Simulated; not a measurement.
# MgB4: a trial structure relaxed, part 2 of 2

Where does MgB4 go from the start given, structure listed in a database for this formula (Pnma, No. 62)?

DFT PBE, scalar-relativistic, plane waves, PAW.

### 3 The relaxation

The input, input.yaml:

```yaml
crystal:
  lattice:
    - [5.46947776, 0.0, 0.0]
    - [0.0, 4.37815396, 0.0]
    - [0.0, 0.0, 7.41296893]
  atoms:
    - { symbol: Mg, position: [0.45379716, 0.75, 0.63907159] }
    - { symbol: Mg, position: [0.54620284, 0.25, 0.36092841] }
    - { symbol: Mg, position: [0.95379716, 0.75, 0.86092841] }
    - { symbol: Mg, position: [0.04620284, 0.25, 0.13907159] }
    - { symbol: B, position: [0.77837325, 0.75, 0.15270989] }
    - { symbol: B, position: [0.22162675, 0.25, 0.84729011] }
    - { symbol: B, position: [0.27837325, 0.75, 0.34729011] }
    - { symbol: B, position: [0.72162675, 0.25, 0.65270989] }
    - { symbol: B, position: [0.9469066, 0.75, 0.35259768] }
    - { symbol: B, position: [0.0530934, 0.25, 0.64740232] }
    - { symbol: B, position: [0.4469066, 0.75, 0.14740232] }
    - { symbol: B, position: [0.5530934, 0.25, 0.85259768] }
    - { symbol: B, position: [0.36690139, 0.94200082, 0.93715726] }
    - { symbol: B, position: [0.63309861, 0.44200082, 0.06284274] }
    - { symbol: B, position: [0.86690139, 0.55799918, 0.56284274] }
    - { symbol: B, position: [0.13309861, 0.05799918, 0.43715726] }
    - { symbol: B, position: [0.63309861, 0.05799918, 0.06284274] }
    - { symbol: B, position: [0.36690139, 0.55799918, 0.93715726] }
    - { symbol: B, position: [0.13309861, 0.44200082, 0.43715726] }
    - { symbol: B, position: [0.86690139, 0.94200082, 0.56284274] }
basis:
  ecutwfc: 420
kpoints:
  mp_grid: { grid: [8, 8, 6] }
hamiltonian:
  xc: pbe
scf:
  occupations: { method: gaussian, width: 0.02 }
output:
  forces: true
  stress: true
  eigenvalues: true
relax:
  adjacent_minimum: "off"
  f_tol: 0.01
  max_steps: 80
  cell: { stress_tol: 0.05 }
```

Run with:

```console
$ dft run input.yaml --threads 1 --pin off --max-ram 2560MiB --backend cpu --events-out ev --progress --plain --runs-dir out
```

Log:

```text
Warning: RAYON_NUM_THREADS=1 ignored (pool sized by the plan → 1); use --threads N
Engine: dft, aarch64-unknown-linux-gnu
Pseudopotentials: kind: paw
Pseudopotential: Mg, paw, valence charge 10, recommended cutoff 420 eV (normal), Mg.paw
Pseudopotential: B, paw, valence charge 3, recommended cutoff 420 eV (normal), B.paw
Functional definition: PBE
  parameter kappa = 0.804
  parameter beta = 0.06672455060314922
  exchange = pbe_x(kappa = kappa, mu = beta*pi^2/3)
  correlation = pbe_c(beta = beta)
Crystal: 20 atoms, lattice volume = 177.513 Å³
Basis set: ecut = 420 eV, 3477 PW (Γ), exchange–correlation on 80×60×100 points (8 copies of the dense FFT grid, shifted against one another)
Bands: 64, of which v1, the nominal top of the filled ones, is band 44 counted from 1 (43 counted from 0)
Symmetry: 8 space group operations
Space group: Pnma (ITA 62), of the structure as read, at distance tolerance 5.6e-5 Å
k-points: 100 of 384
Non-local potential: Mg, projectors of the file, l = 0: 3, l = 1: 2, l = 2: 1
Non-local potential: B, projectors of the file, l = 0: 2, l = 1: 2, l = 2: 1
PAW form: soft (Blöchl's): semilocal exchange-correlation on the pseudo side does not see the compensation charge
PAW one-centre angular grid: Mg, 110 points (default); XC on 64 Gauss nodes
PAW one-centre angular grid: B, 110 points (default); XC on 64 Gauss nodes
Initial density: superposition of atomic densities (neutral atoms: chi_scale 0, normalization atom), corrected by the library's trained network
Initial wavefunctions: pseudopotential atomic-orbital guess
Functional: x = pbe(κ = 0.804, μ = 0.2195149727645171), c = pbe(β = 0.06672455060314922)
SCF iter   1: F=—  HF=-10192.632830 eV  |F-HF|=—  |Δ(HF+E_count)|=         —  Δρ=4.59e-3  dr2=3.64e-2  ethr=1.77e-3  ⟨swp⟩=6.6  Hψ=29427  notcnv=0  defer=552
preconditioner: auto → Resta (q_TF=auto, 2.427 Å⁻¹)  ε∞=4.5  [insulator: Δε(μ)=0.406 eV  Ē_g=11.165 eV  σ=0.020 eV  W_gap=1.00  n_scr=38 (ndim 8)  ℏωp=20.9 eV  f_vac=0.000  D(μ)=0.00/eV (n_scr^D=0)  ε∞_Penn≈4.5]
SCF iter   2: F=—  HF=-10192.627803 eV  |F-HF|=—  |Δ(HF+E_count)|=   5.03e-3  Δρ=2.58e-3  dr2=1.03e-2  ethr=4.14e-5  ⟨swp⟩=2.2  Hψ=8052  notcnv=0  defer=1411
SCF iter   3: F=—  HF=-10192.627030 eV  |F-HF|=—  |Δ(HF+E_count)|=   7.73e-4  Δρ=3.63e-4  dr2=2.55e-4  ethr=1.17e-5  ⟨swp⟩=2.0  Hψ=7350  notcnv=0  defer=1411
SCF iter   4: F=—  HF=-10192.627081 eV  |F-HF|=—  |Δ(HF+E_count)|=   5.13e-5  Δρ=1.04e-4  dr2=1.84e-5  ethr=2.90e-7  ⟨swp⟩=2.0  Hψ=7277  notcnv=0  defer=1411
SCF iter   5: F=—  HF=-10192.627043 eV  |F-HF|=—  |Δ(HF+E_count)|=   3.88e-5  Δρ=1.70e-5  dr2=3.81e-7  ethr=2.09e-8  ⟨swp⟩=2.0  Hψ=7422  notcnv=0  defer=1411
SCF iter   6: F=-10192.627043 eV  HF=-10192.627043 eV  |F-HF|=4.62e-9  |Δ(HF+E_count)|=   2.40e-7  Δρ=3.62e-6  dr2=1.97e-8  ethr=1.14e-10  ⟨swp⟩=11.2  Hψ=33628  notcnv=0
SCF 1 converged in 6 iterations: F = -10192.627043 eV  dr2 = 1.97e-8
relax step   1: F+E_penalty+E_count = -10192.62704284 eV  Δ(F+E_penalty+E_count) = +0.000e0 eV  max|allowed force component| = 7.311e-2 eV/Å  Δτ_max = 0.0000 Å  P = +1.362 GPa  Ω = 177.513 Å³  (6 SCF iters, dr2 threshold 1.00e-7 eV, accepted)
Crystal: 20 atoms, lattice volume = 178.562 Å³
Basis set: ecut = 420 eV, 3509 PW (Γ), exchange–correlation on 80×60×100 points (8 copies of the dense FFT grid, shifted against one another)
Initial density: handed on by an earlier stage of this run
Initial wavefunctions: those handed on with the density
iter 1 solved again at ethr=3.05e-6 eV; its pass at ethr=3.10e-3 eV (dr2=2.69e-3 eV) is discarded
SCF iter   1: F=—  HF=-10192.633823 eV  |F-HF|=—  |Δ(HF+E_count)|=         —  Δρ=1.13e-3  dr2=2.73e-3  ethr=3.05e-6  ⟨swp⟩=3.9  Hψ=27818  notcnv=0
preconditioner: auto → Resta (q_TF=auto, 2.425 Å⁻¹)  ε∞=4.5  [insulator: Δε(μ)=0.386 eV  Ē_g=11.118 eV  σ=0.020 eV  W_gap=1.00  n_scr=38 (ndim 8)  ℏωp=20.8 eV  f_vac=0.000  D(μ)=0.00/eV (n_scr^D=0)  ε∞_Penn≈4.5]
SCF iter   2: F=—  HF=-10192.633181 eV  |F-HF|=—  |Δ(HF+E_count)|=   6.42e-4  Δρ=5.72e-4  dr2=6.73e-4  ethr=3.05e-6  ⟨swp⟩=1.7  Hψ=8041  notcnv=0
SCF iter   3: F=—  HF=-10192.632927 eV  |F-HF|=—  |Δ(HF+E_count)|=   2.54e-4  Δρ=7.13e-5  dr2=1.08e-5  ethr=7.64e-7  ⟨swp⟩=2.0  Hψ=8497  notcnv=0
SCF iter   4: F=-10192.632928 eV  HF=-10192.632928 eV  |F-HF|=2.28e-7  |Δ(HF+E_count)|=   6.78e-7  Δρ=2.21e-5  dr2=8.45e-7  ethr=2.27e-9  ⟨swp⟩=7.0  Hψ=28495  notcnv=0
SCF 2 converged in 4 iterations: F = -10192.632928 eV  dr2 = 8.45e-7
relax step   2: F+E_penalty+E_count = -10192.63292774 eV  Δ(F+E_penalty+E_count) = -5.885e-3 eV  max|allowed force component| = 5.835e-2 eV/Å  Δτ_max = 0.0099 Å  P = +0.497 GPa  Ω = 178.562 Å³  energy of the carried Pulay correction = -1.623e-3 eV  (4 SCF iters, dr2 threshold 2.00e-6 eV, accepted)
Crystal: 20 atoms, lattice volume = 179.039 Å³
Basis set: ecut = 420 eV, 3517 PW (Γ), exchange–correlation on 80×60×100 points (8 copies of the dense FFT grid, shifted against one another)
iter 1 solved again at ethr=1.55e-6 eV; its pass at ethr=3.10e-3 eV (dr2=1.37e-3 eV) is discarded
SCF iter   1: F=—  HF=-10192.634050 eV  |F-HF|=—  |Δ(HF+E_count)|=         —  Δρ=6.86e-4  dr2=1.39e-3  ethr=1.55e-6  ⟨swp⟩=4.1  Hψ=24338  notcnv=0
preconditioner: auto → Resta (q_TF=auto, 2.424 Å⁻¹)  ε∞=4.5  [insulator: Δε(μ)=0.370 eV  Ē_g=11.097 eV  σ=0.020 eV  W_gap=1.00  n_scr=38 (ndim 8)  ℏωp=20.8 eV  f_vac=0.000  D(μ)=0.00/eV (n_scr^D=0)  ε∞_Penn≈4.5]
SCF iter   2: F=—  HF=-10192.633593 eV  |F-HF|=—  |Δ(HF+E_count)|=   4.57e-4  Δρ=3.27e-4  dr2=3.14e-4  ethr=1.55e-6  ⟨swp⟩=2.0  Hψ=8635  notcnv=0
SCF iter   3: F=—  HF=-10192.633484 eV  |F-HF|=—  |Δ(HF+E_count)|=   1.09e-4  Δρ=3.72e-5  dr2=2.85e-6  ethr=3.56e-7  ⟨swp⟩=2.0  Hψ=8490  notcnv=0
SCF iter   4: F=-10192.633484 eV  HF=-10192.633484 eV  |F-HF|=5.78e-8  |Δ(HF+E_count)|=   8.09e-8  Δρ=1.08e-5  dr2=1.97e-7  ethr=2.27e-9  ⟨swp⟩=7.4  Hψ=29289  notcnv=0
SCF 3 converged in 4 iterations: F = -10192.633484 eV  dr2 = 1.97e-7
relax step   3: F+E_penalty+E_count = -10192.63348445 eV  Δ(F+E_penalty+E_count) = -5.567e-4 eV  max|allowed force component| = 1.332e-2 eV/Å  Δτ_max = 0.0029 Å  P = -0.058 GPa  Ω = 179.039 Å³  energy of the carried Pulay correction = -2.357e-3 eV  (4 SCF iters, dr2 threshold 2.00e-6 eV, accepted)
Crystal: 20 atoms, lattice volume = 179.043 Å³
iter 1 solved again at ethr=3.62e-8 eV; its pass at ethr=3.10e-3 eV (dr2=3.18e-5 eV) is discarded
SCF iter   1: F=—  HF=-10192.633758 eV  |F-HF|=—  |Δ(HF+E_count)|=         —  Δρ=1.41e-4  dr2=3.37e-5  ethr=3.62e-8  ⟨swp⟩=2.7  Hψ=24557  notcnv=0
preconditioner: auto → Resta (q_TF=auto, 2.424 Å⁻¹)  ε∞=4.5  [insulator: Δε(μ)=0.376 eV  Ē_g=11.103 eV  σ=0.020 eV  W_gap=1.00  n_scr=38 (ndim 8)  ℏωp=20.8 eV  f_vac=0.000  D(μ)=0.00/eV (n_scr^D=0)  ε∞_Penn≈4.5]
SCF iter   2: F=—  HF=-10192.633679 eV  |F-HF|=—  |Δ(HF+E_count)|=   7.88e-5  Δρ=7.25e-5  dr2=7.84e-6  ethr=3.62e-8  ⟨swp⟩=2.4  Hψ=8681  notcnv=0
SCF iter   3: F=-10192.633678 eV  HF=-10192.633678 eV  |F-HF|=8.31e-9  |Δ(HF+E_count)|=   1.42e-6  Δρ=7.78e-6  dr2=8.06e-8  ethr=2.24e-10  ⟨swp⟩=5.9  Hψ=29745  notcnv=0
SCF 4 converged in 3 iterations: F = -10192.633678 eV  dr2 = 8.06e-8
relax step   4: F+E_penalty+E_count = -10192.63367807 eV  Δ(F+E_penalty+E_count) = -1.936e-4 eV  max|allowed force component| = 4.812e-3 eV/Å  Δτ_max = 0.0014 Å  P = -0.028 GPa  Ω = 179.043 Å³  energy of the carried Pulay correction = -2.363e-3 eV  (3 SCF iters, dr2 threshold 1.97e-7 eV, accepted)
Initial wavefunctions: pseudopotential atomic-orbital guess (no wavefunctions were taken with the density)
iter 1 solved again at ethr=4.15e-8 eV; its pass at ethr=3.10e-3 eV (dr2=3.65e-5 eV) is discarded
SCF iter   1: F=—  HF=-10192.636137 eV  |F-HF|=—  |Δ(HF+E_count)|=         —  Δρ=3.66e-5  dr2=2.17e-7  ethr=4.15e-8  ⟨swp⟩=4.6  Hψ=49622  notcnv=0
preconditioner: auto → Resta (q_TF=auto, 2.424 Å⁻¹)  ε∞=4.5  [insulator: Δε(μ)=0.376 eV  Ē_g=11.102 eV  σ=0.020 eV  W_gap=1.00  n_scr=38 (ndim 8)  ℏωp=20.8 eV  f_vac=0.000  D(μ)=0.00/eV (n_scr^D=0)  ε∞_Penn≈4.5]
SCF iter   2: F=—  HF=-10192.636070 eV  |F-HF|=—  |Δ(HF+E_count)|=   6.66e-5  Δρ=1.91e-5  dr2=6.82e-8  ethr=2.47e-10  ⟨swp⟩=2.2  Hψ=10842  notcnv=0
SCF iter   3: F=—  HF=-10192.636072 eV  |F-HF|=—  |Δ(HF+E_count)|=   1.99e-6  Δρ=1.11e-6  dr2=1.45e-9  ethr=7.75e-11  ⟨swp⟩=2.0  Hψ=9200  notcnv=0
SCF iter   4: F=-10192.636072 eV  HF=-10192.636072 eV  |F-HF|=8.44e-10  |Δ(HF+E_count)|=   1.23e-9  Δρ=4.82e-7  dr2=1.98e-10  ethr=1.00e-12  ⟨swp⟩=5.7  Hψ=21931  notcnv=0
SCF 5 converged in 4 iterations: F = -10192.636072 eV  dr2 = 1.98e-10
relax step   5: F+E_penalty+E_count = -10192.63607202 eV  Δ(F+E_penalty+E_count) = -2.394e-3 eV  max|allowed force component| = 4.646e-3 eV/Å  Δτ_max = 0.0000 Å  P = -0.012 GPa  Ω = 179.043 Å³  stress off target by 3.70e-2 GPa  SCF on the basis re-selected at this cell (its energy is not comparable with the rows above)  (4 SCF iters)
basis re-selected at this cell: Δ(F+E_penalty+E_count) = -2.394e-3 eV, ΔP = +0.016 GPa vs the last step (what re-selecting the basis moved, of the pressure what is left beyond the Pulay correction that the steps carried, after the strain that the cell walked since its last selection, with what the two solves' SCF thresholds leave and, on support functions, any second-order correction that the steps lacked; it is no measure of the basis error at this ecutwfc). This SCF's stress stands 3.70e-2 GPa from its target on what of the cell is left free (relax.cell.stress_tol is 5.00e-2 GPa) and its largest allowed force component is 4.65e-3 eV/Å (relax.f_tol is 1.00e-2 eV/Å): within both
SCF converged after 4 iterations
Free energy (F): -10192.636072 eV
Harris-Foulkes:  -10192.636072 eV  (|F-HF|=8.44e-10)
Internal energy: -10192.636072 eV  (E = F + TS)
E sigma→0 (E₀):  -10192.636072 eV
Fermi energy:    10.050843 eV
--- Per-component energies (eV) ---
  E_band       = -1156.666517
  E_kinetic    = 1104.435591
  E_local      = -6503.549604  (includes V_loc(G=0)·N_el)
  E_nonlocal   = 561.505843
  E_hartree    = 2302.895204
  E_xc         = -638.142979
  E_vxc        = -770.513906  (∫ρ·V_xc dr)
  E_paw        = -2427.105749  (= ΣΔE_a)
  E_vpaw       = -154.335183  (= ΣTr[D̂ρ^β])
  E_aug_tail   = -0.000046  (compensation charges beyond the density's cutoff)
  E_ewald      = -4592.674333
  E_smearing   = -0.000000  (= −TS)
  E_closure    = 0.000000  (closes the sum)
  Σ components = -10192.636072   (vs F -10192.636072, Δ=0.00e0)
--- Forces (eV/Å), atoms counted from 1 ---
  atom   1  Mg    -0.00064822    -0.00000000     0.00089886
  atom   2  Mg     0.00064822     0.00000000    -0.00089886
  atom   3  Mg    -0.00064822    -0.00000000    -0.00089886
  atom   4  Mg     0.00064822     0.00000000     0.00089886
  atom   5  B      0.00243227     0.00000000     0.00140843
  atom   6  B     -0.00243227    -0.00000000    -0.00140843
  atom   7  B      0.00243227     0.00000000    -0.00140843
  atom   8  B     -0.00243227    -0.00000000     0.00140843
  atom   9  B     -0.00445552    -0.00000000    -0.00277967
  atom  10  B      0.00445552     0.00000000     0.00277967
  atom  11  B     -0.00445552    -0.00000000     0.00277967
  atom  12  B      0.00445552     0.00000000    -0.00277967
  atom  13  B      0.00464559     0.00227868     0.00046250
  atom  14  B     -0.00464559     0.00227868    -0.00046250
  atom  15  B      0.00464559    -0.00227868    -0.00046250
  atom  16  B     -0.00464559    -0.00227868     0.00046250
  atom  17  B     -0.00464559    -0.00227868    -0.00046250
  atom  18  B      0.00464559    -0.00227868     0.00046250
  atom  19  B     -0.00464559     0.00227868     0.00046250
  atom  20  B      0.00464559     0.00227868    -0.00046250
  max |Σ_I F_I| component: 3.90e-18 eV/Å
--- Stress (GPa, compression-positive) ---
       -0.036975       0.000000       0.000000
        0.000000       0.021923      -0.000000
        0.000000      -0.000000      -0.021308
  P = ⅓ Tr σ = -0.0121 GPa (-0.121 kbar)
--- Band table (eV; the first three rows and the last of 100) ---
  k-point 0: bands = ["-66.7296", "-66.7287", "-66.7277", "-66.7268", "-33.5077", "-33.5077", "-33.5054", "-33.5038", "-33.4972", "-33.4964", "-33.4917", "-33.4901", "-33.4598", "-33.4578", "-33.4513", "-33.4483", "-5.4873", "-4.7228", "-2.5880", "-1.3164", "-0.1520", "0.3241", "0.8034", "1.0402", "1.2868", "1.6569", "2.1013", "2.1247", "2.5682", "3.4530", "3.5644", "4.9980", "5.0008", "5.2575", "6.1693", "6.3442", "6.4365", "6.5056", "6.5477", "6.7502", "6.9869", "7.5530", "7.9876", "9.8636", "10.6448", "10.8034", "11.1194", "11.4258", "12.2713", "12.3842", "13.3786", "13.5599", "14.6168", "14.8801", "14.9722", "15.0074", "15.0182", "15.5193", "15.5493", "15.6895", "15.7178", "16.4071", "16.8288", "17.3315"]
  k-point 1: bands = ["-66.7296", "-66.7288", "-66.7276", "-66.7269", "-33.5077", "-33.5077", "-33.5053", "-33.5039", "-33.4972", "-33.4964", "-33.4916", "-33.4902", "-33.4597", "-33.4580", "-33.4511", "-33.4485", "-5.4490", "-4.7960", "-2.4845", "-1.3833", "-0.1647", "0.2842", "0.8427", "1.0355", "1.1464", "1.5642", "2.1855", "2.3829", "2.6318", "3.5933", "3.6176", "4.8715", "4.9419", "5.0398", "5.5909", "6.2100", "6.3705", "6.3889", "6.8418", "6.9128", "7.4113", "7.8143", "8.0478", "9.7389", "10.4782", "10.8684", "11.1885", "11.2862", "12.1372", "12.2547", "13.5719", "13.8296", "14.6684", "14.6861", "14.7359", "14.8080", "14.8964", "15.0954", "15.8169", "15.9432", "16.6203", "16.7186", "17.1274", "17.1840"]
  k-point 2: bands = ["-66.7295", "-66.7291", "-66.7274", "-66.7270", "-33.5077", "-33.5077", "-33.5051", "-33.5042", "-33.4970", "-33.4966", "-33.4913", "-33.4905", "-33.4594", "-33.4585", "-33.4504", "-33.4490", "-5.3383", "-4.9706", "-2.2228", "-1.5881", "-0.1377", "0.1558", "0.9575", "0.9999", "1.0082", "1.3574", "2.3904", "2.7074", "2.9020", "3.8165", "3.9363", "4.2144", "4.7287", "4.9191", "5.1710", "5.7830", "6.1311", "6.2275", "7.2532", "7.2967", "7.8643", "8.1489", "8.3644", "9.4275", "10.3232", "10.7250", "11.0391", "11.5195", "11.6746", "12.0726", "14.0972", "14.1039", "14.2585", "14.4596", "14.6314", "14.8678", "14.9254", "15.3714", "15.8213", "16.6232", "16.8318", "16.8320", "17.1852", "17.4440"]
  k-point 99: bands = ["-66.7282", "-66.7282", "-66.7282", "-66.7282", "-33.5047", "-33.5047", "-33.5047", "-33.5047", "-33.4968", "-33.4968", "-33.4968", "-33.4968", "-33.4531", "-33.4531", "-33.4531", "-33.4531", "-3.7097", "-3.7097", "-3.7097", "-3.7097", "-0.4188", "-0.4188", "-0.4188", "-0.4188", "2.7157", "2.7157", "2.7157", "2.7157", "3.5393", "3.5393", "3.5393", "3.5393", "5.8672", "5.8672", "5.8672", "5.8672", "7.0694", "7.0694", "7.0694", "7.0694", "7.7542", "7.7542", "7.7542", "7.7542", "11.6932", "11.6932", "11.6932", "11.6932", "13.3073", "13.3073", "13.3073", "13.3073", "14.7804", "14.7804", "14.7804", "14.7804", "15.5441", "15.5441", "15.5441", "15.5441", "16.4205", "16.4205", "16.4205", "16.4205"]
--- Relaxed structure (4 steps of the walk, 4 accepted, 1 SCFs on fresh bases) ---
  F+E_penalty+E_count = -10192.63607202 eV   max|allowed force component| = 4.646e-3 eV/Å   (the final SCF, on the basis selected at the relaxed cell)
  cell:  # Å, volume = 179.0428 Å³
    - [5.487975510136153, -9.371591014156226e-35, -7.0286932606171705e-34]
    - [-7.501679339514947e-35, 4.396135082445203, 1.312793884415116e-34]
    - [-1.016130841897524e-33, 2.222786216650834e-34, 7.421193364066476]
  atoms:
    - { symbol: Mg, position: [0.4547401344582857, 0.75, 0.6378341716079677] }
    - { symbol: Mg, position: [0.5452598655417142, 0.24999999999999997, 0.3621658283920322] }
    - { symbol: Mg, position: [0.9547401344582859, 0.75, 0.8621658283920323] }
    - { symbol: Mg, position: [0.045259865541714184, 0.24999999999999997, 0.1378341716079678] }
    - { symbol: B, position: [0.7777212715315909, 0.75, 0.15349512345749206] }
    - { symbol: B, position: [0.22227872846840918, 0.24999999999999997, 0.8465048765425078] }
    - { symbol: B, position: [0.2777212715315909, 0.75, 0.3465048765425079] }
    - { symbol: B, position: [0.7222787284684092, 0.24999999999999997, 0.6534951234574922] }
    - { symbol: B, position: [0.9469860460388138, 0.75, 0.35285840362029547] }
    - { symbol: B, position: [0.053013953961186425, 0.24999999999999997, 0.6471415963797045] }
    - { symbol: B, position: [0.4469860460388136, 0.75, 0.14714159637970453] }
    - { symbol: B, position: [0.5530139539611864, 0.24999999999999997, 0.8528584036202954] }
    - { symbol: B, position: [0.3676779674406574, 0.9419840386994701, 0.9368807038052065] }
    - { symbol: B, position: [0.6323220325593426, 0.44198403869947, 0.06311929619479355] }
    - { symbol: B, position: [0.8676779674406573, 0.5580159613005299, 0.5631192961947934] }
    - { symbol: B, position: [0.13232203255934255, 0.05801596130052992, 0.43688070380520644] }
    - { symbol: B, position: [0.6323220325593426, 0.05801596130052992, 0.06311929619479355] }
    - { symbol: B, position: [0.3676779674406574, 0.5580159613005299, 0.9368807038052065] }
    - { symbol: B, position: [0.13232203255934255, 0.44198403869947, 0.43688070380520644] }
    - { symbol: B, position: [0.8676779674406573, 0.9419840386994701, 0.5631192961947934] }
```

It took 5.6 min on 1 thread of Arm Neoverse V2, shared host; peak memory 1 GiB.

The steps of the relaxation:

| step | E - E(step 1) (eV/cell) | largest force component (eV/Å) | pressure (GPa) | volume (Å³) |
| --- | --- | --- | --- | --- |
| 1 | 0.0000 | 0.0731 | 1.36 | 177.51 |
| 2 | -0.0059 | 0.0583 | 0.50 | 178.56 |
| 3 | -0.0064 | 0.0133 | -0.06 | 179.04 |
| 4 | -0.0066 | 0.0048 | -0.03 | 179.04 |
| 5 | -0.0090 | 0.0046 | -0.01 | 179.04 |

Step 1 is the start. Step 5 repeats the geometry before it on a plane-wave basis chosen anew for that cell, so its energy need not be comparable with the rows above.

|  | before | after | change |
| --- | --- | --- | --- |
| a (Å) | 5.469 | 5.488 | +0.3 % |
| b (Å) | 4.378 | 4.396 | +0.4 % |
| c (Å) | 7.413 | 7.421 | +0.1 % |
| volume (Å³/atom) | 8.88 | 8.95 | +0.9 % |
| shortest distance (Å) | 1.681 | 1.688 | +0.4 % |
| space group (0.01 Å) | Pnma | Pnma | same |

Forces and stress were held to the start's 8 operations: a distortion of lower symmetry was not tested.

### 4 Results

The summary covers parts 1 to 2. Changes of volume or cell count from the first structure of part 1.

Formation energies count from the elements, computed with the same settings in runs not shown here.

| quantity | value |
| --- | --- |
| cell | a = 5.488 Å, b = 4.396 Å, c = 7.421 Å, α = 90.00°, β = 90.00°, γ = 90.00° |
| space group | Pnma (No. 62) |
| volume | 8.95 Å³/atom |
| gap on the mesh | 0.38 eV |
| formation energy from the elements | -0.140 eV/atom |

In words: The space group stayed Pnma, and from the first guess the volume went from 8.88 to 8.95 Å³/atom. With -0.14 eV/atom it lies under the elements, which doesn't yet make it stable against other compounds of them.

These are semilocal Kohn-Sham gaps, which aren't the measured quantity. Such gaps usually fall short of the measured ones.
